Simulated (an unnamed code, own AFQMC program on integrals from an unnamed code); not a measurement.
# The copper atom (doublet): quantum Monte Carlo beside coupled cluster, def2-TZVP

How near does AFQMC come to the top of the ladder for the copper atom (doublet)?

The runs use the unnamed code, Gaussian basis, and an in-house AFQMC program on its integrals; all values are calculated; def2-TZVP, frozen cores.

To be run: PBE (unrestricted); r2SCAN (unrestricted); PBE0 (unrestricted); B3LYP (unrestricted); wB97M-V (unrestricted); B2PLYP (unrestricted); CCSD(T) on UHF; CCSDT(Q) on UHF; Phaseless AFQMC, CISD trial on UHF; Phaseless AFQMC, single-determinant trial on UHF; Free-projection AFQMC, CISD trial on UHF.

## 1. The atom

A free atom, in its lowest state of this spin that the program finds.

1 atom, charge 0, spin multiplicity 2.

## 2. PBE (unrestricted)

in.yaml reads:

```yaml
crystal:
  periodic: [false, false, false]
  atoms:
    - {symbol: Cu, position_ang: [0.000000, 0.000000, 0.000000]}
basis:
  gaussian: {orbitals: def2-TZVP}
magnetization: {spin_polarized: true, initial_magnetization: 1}
hamiltonian: {xc: {name: PBE}}
output: {orbitals: {seedname: orbitals}}
```

Command:

```bash
$ dft run in.yaml --threads 1 --pin off --events-out ev --progress --plain --max-ram 5632MiB --backend cpu
```

The program printed:

```text
Functional definition: PBE
  name "PBE"
  cite "Perdew, Burke & Ernzerhof, Phys. Rev. Lett. 77, 3865 (1996) doi:10.1103/PhysRevLett.77.3865"
  parent pbe
  parameter kappa = 0.804
  parameter beta = 0.06672455060314922
  exchange = pbe_x(kappa = kappa, mu = beta*pi^2/3)
  correlation = pbe_c(beta = beta)
438 factors; their error is unknown
mean field evaluation 1: about -44630.3515 eV, gradient 4.2e1 eV
mean field evaluation 2: about -44456.6404 eV, gradient 3.2e2 eV
mean field evaluation 4: about -44633.2729 eV, gradient 6.7e0 eV
mean field evaluation 8: about -44633.3258 eV, gradient 1.4e-2 eV
mean field evaluation 16: about -44631.6172 eV, gradient 1.1e1 eV
mean field evaluation 32: about -44631.6172 eV, gradient 1.1e1 eV
mean field -44633.32576609 eV, -1640.2444683490 hartree, gradient 2.3e-5 eV, S^2 0.752555; 3 other end points of the search recorded, 0 dependent functions left out
reference -44633.32580332 eV, -1640.2444697170 hartree; 15, 14 occupied and 30, 31 virtual orbitals, 438 factors
Total energy: -44633.32580332 eV, -1640.2444697170 hartree
```

Wall time 1.1 s (1 thread of AMD EPYC 7R13 (Zen 3), shared host); peak memory 1.6 GiB.

From the report: ⟨S²⟩ of the determinant 0.753 (pure doublet: 0.75).

## 3. r2SCAN (unrestricted)

Changes to in.yaml since step 2:

```diff
@@ -7,3 +7,2 @@
 magnetization: {spin_polarized: true, initial_magnetization: 1}
-hamiltonian: {xc: {name: PBE}}
-output: {orbitals: {seedname: orbitals}}
+hamiltonian: {xc: {name: r2SCAN}}
```

Launched as before.

The program printed:

```text
Functional definition: r2SCAN
  name "r2SCAN"
  cite "Furness, Kaplan, Ning, Perdew & Sun, J. Phys. Chem. Lett. 11, 8208 (2020) doi:10.1021/acs.jpclett.0c02405"
  cite "Furness, Kaplan, Ning, Perdew & Sun, J. Phys. Chem. Lett. 11, 9248 (2020) doi:10.1021/acs.jpclett.0c03077"
  parent r2scan
  parameter k0 = 0.174
  parameter k1 = 0.065
  parameter a1 = 4.9479
  exchange = r2scan_x(k0 = k0, k1 = k1, a1 = a1)
  correlation = r2scan_c
438 factors; their error is unknown
mean field evaluation 1: about -44635.8740 eV, gradient 4.6e1 eV
mean field evaluation 2: about -44466.5106 eV, gradient 3.2e2 eV
mean field evaluation 4: about -44639.3742 eV, gradient 5.9e0 eV
mean field evaluation 8: about -44639.4100 eV, gradient 1.1e-2 eV
mean field evaluation 16: about -44637.8624 eV, gradient 1.1e1 eV
mean field evaluation 32: about -44637.2270 eV, gradient 5.1e0 eV
mean field -44639.41002147 eV, -1640.4680606102 hartree, gradient 4.8e-5 eV, S^2 0.754146; 3 other end points of the search recorded, 0 dependent functions left out
reference -44639.41003932 eV, -1640.4680612662 hartree; 15, 14 occupied and 30, 31 virtual orbitals, 438 factors
Total energy: -44639.41003932 eV, -1640.4680612662 hartree
```

Run time: 2.1 s. Hardware: 1 thread of AMD EPYC 7R13 (Zen 3), shared host; peak memory 1.6 GiB.

From the report: ⟨S²⟩ of the determinant 0.754 (pure doublet: 0.75).

## 4. PBE0 (unrestricted)

Changes to in.yaml since step 3:

```diff
@@ -7,2 +7,3 @@
 magnetization: {spin_polarized: true, initial_magnetization: 1}
-hamiltonian: {xc: {name: r2SCAN}}
+hamiltonian: {xc: {name: PBE0}}
+output: {orbitals: {seedname: orbitals}}
```

Launched as before.

The program printed:

```text
Functional definition: PBE0
  name "PBE0"
  cite "Adamo & Barone, J. Chem. Phys. 110, 6158 (1999) doi:10.1063/1.478522"
  cite "Perdew, Burke & Ernzerhof, Phys. Rev. Lett. 77, 3865 (1996) doi:10.1103/PhysRevLett.77.3865"
  parent pbe
  parameter a = 0.25
  parameter kappa = 0.804
  parameter beta = 0.06672455060314922
  exchange = (1 - a)*pbe_x(kappa = kappa, mu = beta*pi^2/3) + a*exact_x
  correlation = pbe_c(beta = beta)
310 factors; integrals over basis functions are off by at most 1.3e-4 eV
mean field evaluation 1: about -44629.7284 eV, gradient 4.6e1 eV
mean field evaluation 2: about -44545.8447 eV, gradient 2.3e2 eV
mean field evaluation 4: about -44633.2939 eV, gradient 3.0e0 eV
mean field evaluation 8: about -44633.3177 eV, gradient 1.1e-1 eV
mean field evaluation 16: about -44633.3177 eV, gradient 3.7e-5 eV
mean field -44633.31774976 eV, -1640.2441737545 hartree, gradient 3.7e-5 eV, S^2 0.752149; 0 other end points of the search recorded, 0 dependent functions left out
reference -44633.31777637 eV, -1640.2441747322 hartree; 15, 14 occupied and 30, 31 virtual orbitals, 310 factors
Total energy: -44633.31777637 eV, -1640.2441747322 hartree
```

Wall time 0.7 s (1 thread of AMD EPYC 7R13 (Zen 3), shared host); peak memory 1.6 GiB.

From the report: ⟨S²⟩ of the determinant 0.752 (pure doublet: 0.75).

## 5. B3LYP (unrestricted)

Changes to in.yaml since step 4:

```diff
@@ -7,3 +7,2 @@
 magnetization: {spin_polarized: true, initial_magnetization: 1}
-hamiltonian: {xc: {name: PBE0}}
-output: {orbitals: {seedname: orbitals}}
+hamiltonian: {xc: {name: B3LYP}}
```

The command is unchanged.

The program printed:

```text
Functional definition: B3LYP
  name "B3LYP"
  cite "Stephens, Devlin, Chabalowski & Frisch, J. Phys. Chem. 98, 11623 (1994) doi:10.1021/j100096a001"
  cite "Becke, Phys. Rev. A 38, 3098 (1988) doi:10.1103/PhysRevA.38.3098"
  cite "Lee, Yang & Parr, Phys. Rev. B 37, 785 (1988) doi:10.1103/PhysRevB.37.785"
  cite "Vosko, Wilk & Nusair, Can. J. Phys. 58, 1200 (1980) doi:10.1139/p80-159"
  parameter a0 = 0.2
  parameter ax = 0.72
  parameter ac = 0.81
  exchange = (1 - a0 - ax)*slater_x + ax*b88_x + a0*exact_x
  correlation = (1 - ac)*vwn_rpa_c + ac*lyp_c
310 factors; integrals over basis functions are off by at most 1.3e-4 eV
mean field evaluation 1: about -44638.0266 eV, gradient 4.4e1 eV
mean field evaluation 2: about -44540.8386 eV, gradient 2.5e2 eV
mean field evaluation 4: about -44641.3969 eV, gradient 3.7e0 eV
mean field evaluation 8: about -44641.4275 eV, gradient 1.0e-1 eV
mean field evaluation 16: about -44641.4275 eV, gradient 7.0e-5 eV
mean field -44641.42752760 eV, -1640.5422025928 hartree, gradient 7.0e-5 eV, S^2 0.750988; 2 other end points of the search recorded, 0 dependent functions left out
reference -44641.42768578 eV, -1640.5422084058 hartree; 15, 14 occupied and 30, 31 virtual orbitals, 310 factors
Total energy: -44641.42768578 eV, -1640.5422084058 hartree
```

It took 0.88 s on 1 thread of AMD EPYC 7R13 (Zen 3), shared host; peak memory 1.6 GiB.

From the report: ⟨S²⟩ of the determinant 0.751 (pure doublet: 0.75).

## 6. wB97M-V (unrestricted)

Changes to in.yaml since step 5:

```diff
@@ -7,2 +7,3 @@
 magnetization: {spin_polarized: true, initial_magnetization: 1}
-hamiltonian: {xc: {name: B3LYP}}
+hamiltonian: {xc: {name: wB97M-V}}
+output: {orbitals: {seedname: orbitals}}
```

Same command.

The program printed:

```text
Functional definition: wB97M-V
  name "wB97M-V"
  cite "Mardirossian & Head-Gordon, J. Chem. Phys. 144, 214110 (2016) doi:10.1063/1.4952647"
  cite "Becke, J. Chem. Phys. 107, 8554 (1997) doi:10.1063/1.475007"
  cite "Vydrov & Van Voorhis, J. Chem. Phys. 133, 244103 (2010) doi:10.1063/1.3521275"
  # Of w^i u^j: cxij and so on, Table III.
  parameter omega = 0.3/bohr
  parameter cx = 0.15
  parameter cx01 = 1.007
  parameter cx10 = 0.259
  parameter css00 = 0.443
  parameter css04 = -1.437
  parameter css10 = -4.535
  parameter css20 = -3.390
  parameter css43 = 4.278
  parameter cos00 = 1.000
  parameter cos10 = 1.358
  parameter cos20 = 2.924
  parameter cos21 = -8.812
  parameter cos60 = -1.390
  parameter cos61 = 9.142
  parameter b = 6.0
  parameter c = 0.01
  gx(w, u) = 1 - cx + cx01*u + cx10*w
  gss(w, u) = css00 + css04*u^4 + css10*w + css20*w^2 + css43*w^4*u^3
  gos(w, u) = cos00 + cos10*w + (cos20 + cos21*u)*w^2 + (cos60 + cos61*u)*w^6
  exchange = spin_sum(e_x_unif_sr(omega)*gx(b97_w, b97_u_x)) + cx*exact_x_sr(omega) + exact_x_lr(omega)
  correlation = spin_sum(e_c_pw_mod_same_spin*gss(b97_w, b97_u_same))
      + integral(e_c_pw_mod_opposite_spin*gos(b97_w_opposite, b97_u_opposite)) + vv10(b, c)
310 factors; integrals over basis functions are off by at most 1.3e-4 eV
66 factors; integrals over basis functions are off by at most 2.6e-4 eV
mean field evaluation 1: about -44633.6191 eV, gradient 4.6e1 eV
mean field evaluation 2: about -44612.2104 eV, gradient 1.3e2 eV
mean field evaluation 4: about -44637.3794 eV, gradient 1.8e0 eV
mean field evaluation 8: about -44637.3896 eV, gradient 5.6e-2 eV
mean field evaluation 16: about -44637.3896 eV, gradient 4.9e-5 eV
mean field -44637.38959224 eV, -1640.3938112056 hartree, gradient 4.9e-5 eV, S^2 0.750225; 2 other end points of the search recorded, 0 dependent functions left out
reference -44637.38962448 eV, -1640.3938123901 hartree; 15, 14 occupied and 30, 31 virtual orbitals, 310 factors
Total energy: -44637.38962448 eV, -1640.3938123901 hartree
```

It took 2.9 s on 1 thread of AMD EPYC 7R13 (Zen 3), shared host; peak memory 1.6 GiB.

From the report: ⟨S²⟩ of the determinant 0.750 (pure doublet: 0.75).

## 7. B2PLYP (unrestricted)

Changes to in.yaml since step 6:

```diff
@@ -7,3 +7,3 @@
 magnetization: {spin_polarized: true, initial_magnetization: 1}
-hamiltonian: {xc: {name: wB97M-V}}
-output: {orbitals: {seedname: orbitals}}
+hamiltonian: {xc: {name: B2PLYP}}
+correlation: {electrons: outside_noble_gas}
```

The command is unchanged.

The program printed:

```text
Functional definition: B2PLYP
  name "B2PLYP"
  cite "Grimme, J. Chem. Phys. 124, 034108 (2006) doi:10.1063/1.2148954"
  cite "Becke, Phys. Rev. A 38, 3098 (1988) doi:10.1103/PhysRevA.38.3098"
  cite "Lee, Yang & Parr, Phys. Rev. B 37, 785 (1988) doi:10.1103/PhysRevB.37.785"
  parameter a = 0.53
  parameter c = 0.27
  exchange = (1 - a)*b88_x + a*exact_x
  correlation = (1 - c)*lyp_c + c*(mp2_os + mp2_ss)
310 factors; integrals over basis functions are off by at most 1.3e-4 eV
mean field evaluation 1: about -44624.5105 eV, gradient 4.6e1 eV
mean field evaluation 2: about -44624.5114 eV, gradient 4.6e1 eV
mean field evaluation 4: about -44628.1282 eV, gradient 2.7e0 eV
mean field evaluation 8: about -44628.1542 eV, gradient 4.3e-2 eV
mean field evaluation 16: about -44628.1542 eV, gradient 1.0e-5 eV
mean field evaluation 32: about -44626.9502 eV, gradient 1.3e-1 eV
mean field -44628.15417953 eV, -1640.0544160482 hartree, gradient 4.9e-6 eV, S^2 0.751048; 2 other end points of the search recorded, 0 dependent functions left out
9 core orbitals not correlated: weight in the atoms' cores, before any rotation towards them, 1.000 or more for the frozen orbitals, at most 0.000 for the correlated occupied ones
reference -44628.15427492 eV, -1640.0544195539 hartree; 6, 5 occupied and 30, 31 virtual orbitals, 310 factors
second order -13.40520780 eV of doubles, -0.00000000 eV of singles
Total energy: -44631.77368103 eV, -1640.1874302750 hartree
```

Wall time 1.7 s (1 thread of AMD EPYC 7R13 (Zen 3), shared host); peak memory 1.6 GiB.

From the report: ⟨S²⟩ of the determinant 0.751 (pure doublet: 0.75).

## 8. CCSD(T) on UHF

in.yaml reads:

```yaml
crystal:
  periodic: [false, false, false]
  atoms:
    - {symbol: Cu, position_ang: [0.000000, 0.000000, 0.000000]}
basis:
  gaussian: {orbitals: def2-TZVP}
magnetization: {spin_polarized: true, initial_magnetization: 1}
correlation: {method: ccsd_t, electrons: outside_noble_gas, hamiltonian_folder: ham}
```

Command:

```bash
$ dft run in.yaml --threads 1 --pin off --events-out ev --progress --plain --max-ram 16896MiB --backend cuda --devices 0, --max-vram 18GiB
```

The program printed:

```text
Functional definition: HF
  name "HF"
  cite "Fock, Z. Phys. 61, 126 (1930) doi:10.1007/BF01340294"
  parent pbe
  exchange = exact_x
  correlation = 0
310 factors; integrals over basis functions are off by at most 1.3e-4 eV
mean field evaluation 1: about -44593.7891 eV, gradient 4.6e1 eV
mean field evaluation 2: about -44593.7911 eV, gradient 4.6e1 eV
mean field evaluation 4: about -44597.3174 eV, gradient 2.3e0 eV
mean field evaluation 8: about -44597.3683 eV, gradient 4.1e-1 eV
mean field evaluation 16: about -44597.3690 eV, gradient 3.0e-6 eV
mean field evaluation 32: about -44597.0704 eV, gradient 5.9e-2 eV
mean field evaluation 64: about -44597.0704 eV, gradient 8.0e-3 eV
mean field evaluation 96: about -44591.4730 eV, gradient 3.3e-6 eV
mean field evaluation 128: about -44591.0858 eV, gradient 5.2e1 eV
mean field evaluation 160: about -44597.0704 eV, gradient 6.1e-4 eV
mean field evaluation 192: about -44597.0541 eV, gradient 3.4e0 eV
mean field evaluation 224: about -44597.0703 eV, gradient 3.3e-3 eV
mean field evaluation 256: about -44591.4723 eV, gradient 6.9e-2 eV
mean field evaluation 288: about -44591.4730 eV, gradient 9.6e-4 eV
mean field evaluation 320: about -44591.2621 eV, gradient 5.4e-1 eV
mean field evaluation 352: about -44590.9462 eV, gradient 1.0e0 eV
mean field evaluation 384: about -44596.9061 eV, gradient 1.0e1 eV
mean field evaluation 416: about -44597.0588 eV, gradient 2.8e0 eV
mean field evaluation 448: about -44597.0587 eV, gradient 2.8e0 eV
mean field evaluation 480: about -44593.2398 eV, gradient 2.5e-1 eV
mean field evaluation 512: about -44593.1751 eV, gradient 7.7e-1 eV
mean field evaluation 544: about -44593.1704 eV, gradient 6.1e-4 eV
mean field evaluation 576: about -44593.0964 eV, gradient 3.0e-1 eV
mean field evaluation 608: about -44592.9882 eV, gradient 3.7e-2 eV
mean field evaluation 640: about -44591.4603 eV, gradient 4.4e-1 eV
mean field evaluation 672: about -44591.3096 eV, gradient 1.7e-2 eV
mean field evaluation 704: about -44596.3779 eV, gradient 4.3e-4 eV
mean field -44597.36898078 eV, -1638.9230808612 hartree, gradient 3.0e-6 eV, S^2 0.751931; 14 other end points of the search recorded, 0 dependent functions left out
determinant -44597.36898078 eV, -1638.9230808612 hartree, with singles and doubles -44606.87502005 eV, -1639.2724213610 hartree
determinant -44597.07044062 eV, -1638.9121097128 hartree, with singles and doubles -44605.41397865 eV, -1639.2187290798 hartree
determinant -44597.07040175 eV, -1638.9121082841 hartree, with singles and doubles -44605.41388435 eV, -1639.2187256145 hartree
determinant -44597.07016665 eV, -1638.9120996445 hartree, with singles and doubles -44605.41332561 eV, -1639.2187050812 hartree
determinant -44597.07012770 eV, -1638.9120982132 hartree, with singles and doubles -44605.41323448 eV, -1639.2187017320 hartree
determinant -44596.37792992 eV, -1638.8866604138 hartree, with singles and doubles -44606.69570080 eV, -1639.2658315002 hartree
determinant -44591.47299395 eV, -1638.7064073417 hartree, with singles and doubles -44600.57610635 eV, -1639.0409405520 hartree
determinant -44591.30964139 eV, -1638.7004042457 hartree, with singles and doubles -44600.50523716 eV, -1639.0383361573 hartree
determinant -44597.36898078 eV, -1638.9230808612 hartree, with singles and doubles -44606.87610085 eV, -1639.2724610795 hartree
determinant -44596.37792992 eV, -1638.8866604138 hartree, with singles and doubles -44606.93489589 eV, -1639.2746217574 hartree
9 core orbitals not correlated: weight in the atoms' cores, before any rotation towards them, 1.000 or more for the frozen orbitals, at most 0.000 for the correlated occupied ones
reference -44597.36898078 eV, -1638.9230808612 hartree; 6, 5 occupied and 30, 31 virtual orbitals, 310 factors
second order -10.93450492 eV of doubles, -0.00000000 eV of singles
cycle   1  -9.50712086 eV  change   -7.9e-7 eV  update   1.0e-6
perturbative correction -0.31766895 eV, -0.0116741188 hartree
Total energy: -44607.19377059 eV, -1639.2841352273 hartree
```

Run time: 16 s. Hardware: 1 × NVIDIA H100 80GB HBM3 with 1 thread of AMD EPYC 7R13 (Zen 3), shared host; peak host memory 1.6 GiB.

From the report: ⟨S²⟩ of the determinant 0.752 (pure doublet: 0.75); correlation -9.8248 eV; T1 0.022; largest double amplitude 0.03.

This run also writes the integrals to the folder ham.

## 9. CCSDT(Q) on UHF

in.yaml reads:

```yaml
crystal:
  periodic: [false, false, false]
  atoms:
    - {symbol: Cu, position_ang: [0.000000, 0.000000, 0.000000]}
basis:
  gaussian: {orbitals: def2-TZVP}
magnetization: {spin_polarized: true, initial_magnetization: 1}
correlation: {method: ccsdt_q, electrons: outside_noble_gas}
```

Same command.

The program printed:

```text
Functional definition: HF
  name "HF"
  cite "Fock, Z. Phys. 61, 126 (1930) doi:10.1007/BF01340294"
  parent pbe
  exchange = exact_x
  correlation = 0
440 factors; integrals over basis functions are off by at most 4.4e-8 eV
mean field evaluation 1: about -44593.7899 eV, gradient 4.6e1 eV
mean field evaluation 2: about -44593.7900 eV, gradient 4.6e1 eV
mean field evaluation 4: about -44597.3329 eV, gradient 2.2e0 eV
mean field evaluation 8: about -44597.3689 eV, gradient 3.9e-2 eV
mean field evaluation 16: about -44593.2215 eV, gradient 5.5e1 eV
mean field evaluation 32: about -44597.0704 eV, gradient 2.2e-4 eV
mean field evaluation 64: about -44591.4730 eV, gradient 1.4e-6 eV
mean field evaluation 96: about -44591.9188 eV, gradient 3.9e0 eV
mean field evaluation 128: about -44590.5952 eV, gradient 5.7e0 eV
mean field evaluation 160: about -44597.0704 eV, gradient 3.1e-4 eV
mean field evaluation 192: about -44597.0697 eV, gradient 5.6e-1 eV
mean field evaluation 224: about -44591.4312 eV, gradient 9.9e-1 eV
mean field evaluation 256: about -44591.1417 eV, gradient 4.5e0 eV
mean field evaluation 288: about -44590.9059 eV, gradient 4.5e0 eV
mean field evaluation 320: about -44590.2678 eV, gradient 3.0e-3 eV
mean field evaluation 352: about -44597.0704 eV, gradient 1.1e-2 eV
mean field evaluation 384: about -44593.2844 eV, gradient 6.5e-2 eV
mean field evaluation 416: about -44593.0308 eV, gradient 7.7e0 eV
mean field evaluation 448: about -44593.1656 eV, gradient 8.5e-1 eV
mean field evaluation 480: about -44593.0899 eV, gradient 3.1e-1 eV
mean field evaluation 512: about -44592.9883 eV, gradient 1.7e-1 eV
mean field evaluation 544: about -44591.4805 eV, gradient 3.3e-1 eV
mean field evaluation 576: about -44591.3139 eV, gradient 2.9e0 eV
mean field evaluation 608: about -44596.3779 eV, gradient 1.4e-1 eV
mean field -44597.36897918 eV, -1638.9230808025 hartree, gradient 1.9e-6 eV, S^2 0.751931; 14 other end points of the search recorded, 0 dependent functions left out
determinant -44597.36897918 eV, -1638.9230808025 hartree, with singles and doubles -44606.87502153 eV, -1639.2724214153 hartree
determinant -44597.07044019 eV, -1638.9121096968 hartree, with singles and doubles -44605.41399793 eV, -1639.2187297884 hartree
determinant -44597.07040132 eV, -1638.9121082684 hartree, with singles and doubles -44605.41390439 eV, -1639.2187263509 hartree
determinant -44597.07016622 eV, -1638.9120996288 hartree, with singles and doubles -44605.41334567 eV, -1639.2187058182 hartree
determinant -44597.07012726 eV, -1638.9120981970 hartree, with singles and doubles -44605.41325350 eV, -1639.2187024310 hartree
determinant -44596.37792911 eV, -1638.8866603843 hartree, with singles and doubles -44606.69567147 eV, -1639.2658304224 hartree
determinant -44591.47300523 eV, -1638.7064077561 hartree, with singles and doubles -44600.57615408 eV, -1639.0409423063 hartree
determinant -44591.30965265 eV, -1638.7004046595 hartree, with singles and doubles -44600.50528909 eV, -1639.0383380658 hartree
determinant -44597.36897918 eV, -1638.9230808025 hartree, with singles and doubles -44606.87610237 eV, -1639.2724611356 hartree
determinant -44596.37792911 eV, -1638.8866603843 hartree, with singles and doubles -44606.93489170 eV, -1639.2746216037 hartree
9 core orbitals not correlated: weight in the atoms' cores, before any rotation towards them, 1.000 or more for the frozen orbitals, at most 0.000 for the correlated occupied ones
reference -44597.36897918 eV, -1638.9230808025 hartree; 6, 5 occupied and 30, 31 virtual orbitals, 440 factors
second order -10.93451201 eV of doubles, -0.00000000 eV of singles
cycle   1  -8.81603628 eV  change     2.1e0 eV  update   1.6e-1
cycle   2  -9.54960201 eV  change   -7.3e-1 eV  update   1.5e-1
cycle   3  -9.76624200 eV  change   -2.2e-1 eV  update   2.8e-2
cycle   4  -9.83430255 eV  change   -6.8e-2 eV  update   1.7e-2
cycle   5  -9.81466253 eV  change    2.0e-2 eV  update   8.2e-3
cycle   6  -9.80967325 eV  change    5.0e-3 eV  update   2.6e-3
cycle   7  -9.80821616 eV  change    1.5e-3 eV  update   1.5e-3
cycle   8  -9.81070752 eV  change   -2.5e-3 eV  update   5.7e-4
cycle   9  -9.81129556 eV  change   -5.9e-4 eV  update   3.4e-4
cycle  10  -9.81104907 eV  change    2.5e-4 eV  update   1.2e-4
cycle  11  -9.81098700 eV  change    6.2e-5 eV  update   5.2e-5
cycle  12  -9.81096383 eV  change    2.3e-5 eV  update   4.1e-5
cycle  13  -9.81093312 eV  change    3.1e-5 eV  update   1.6e-5
cycle  14  -9.81092430 eV  change    8.8e-6 eV  update   1.1e-5
cycle  15  -9.81092935 eV  change   -5.0e-6 eV  update   2.9e-6
cycle  16  -9.81092665 eV  change    2.7e-6 eV  update   1.3e-6
cycle  17  -9.81092526 eV  change    1.4e-6 eV  update   5.9e-7
cycle  18  -9.81092523 eV  change    2.0e-8 eV  update   2.9e-7
perturbative correction 0.00399310 eV, 0.0001467439 hartree
Total energy: -44607.17591131 eV, -1639.2834789109 hartree
```

It took 17 s on 1 × NVIDIA H100 80GB HBM3 with 1 thread of AMD EPYC 7R13 (Zen 3), shared host; peak host memory 1.6 GiB.

From the report: ⟨S²⟩ of the determinant 0.752 (pure doublet: 0.75); correlation -9.8069 eV; T1 0.022; largest double amplitude 0.04.

(Part 1 of 2 ends here.)
